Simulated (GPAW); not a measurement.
TiNbC2, 4 atoms in the cell. It takes space group R-3m (No. 166, trigonal). Conventional cell: a = 3.130 Å, b = 3.130 Å, c = 15.290 Å, α = 90.00°, β = 90.00°, γ = 120.00°. Nb (site symmetry -3m) has 6 C at 2.23 Å as nearest neighbours. Ti (site symmetry -3m) is surrounded by 6 C at 2.19 Å. Around C (site symmetry 3m) lie 3 Ti at 2.19 Å and 3 Nb at 2.23 Å. The cell comes from a database or a generator and needn't be the stable form of this composition.

* Program: GPAW 26.7.0
* Task: single point
* Functional: LDA
* Potentials or basis: the program's PAW data sets (release 1.2.1) made for this functional
* Cutoff: 600 eV
* Basis: pw
* k mesh: 8 × 8 × 8
* Occupations: fermi-dirac, width 0.05 eV
* Spin: no spin polarisation
* Maxiter: 120
* Convergence: default

Potentials or basis: the program's PAW data sets (release 1.2.1) made for this functional, pw.

The run is started by

```sh
$ OMP_NUM_THREADS=1 python run.py
```

Hardware: 1 thread of Arm Neoverse V2, with other jobs on the host.

Question: How long does it take, and how much memory?

Answer: Run time: 110 s on 1 thread of Arm Neoverse V2, with other jobs on the host, peak memory 0.29 GiB. Counts: scf iterations 10, plane waves 1460, bands 32, k points 65.
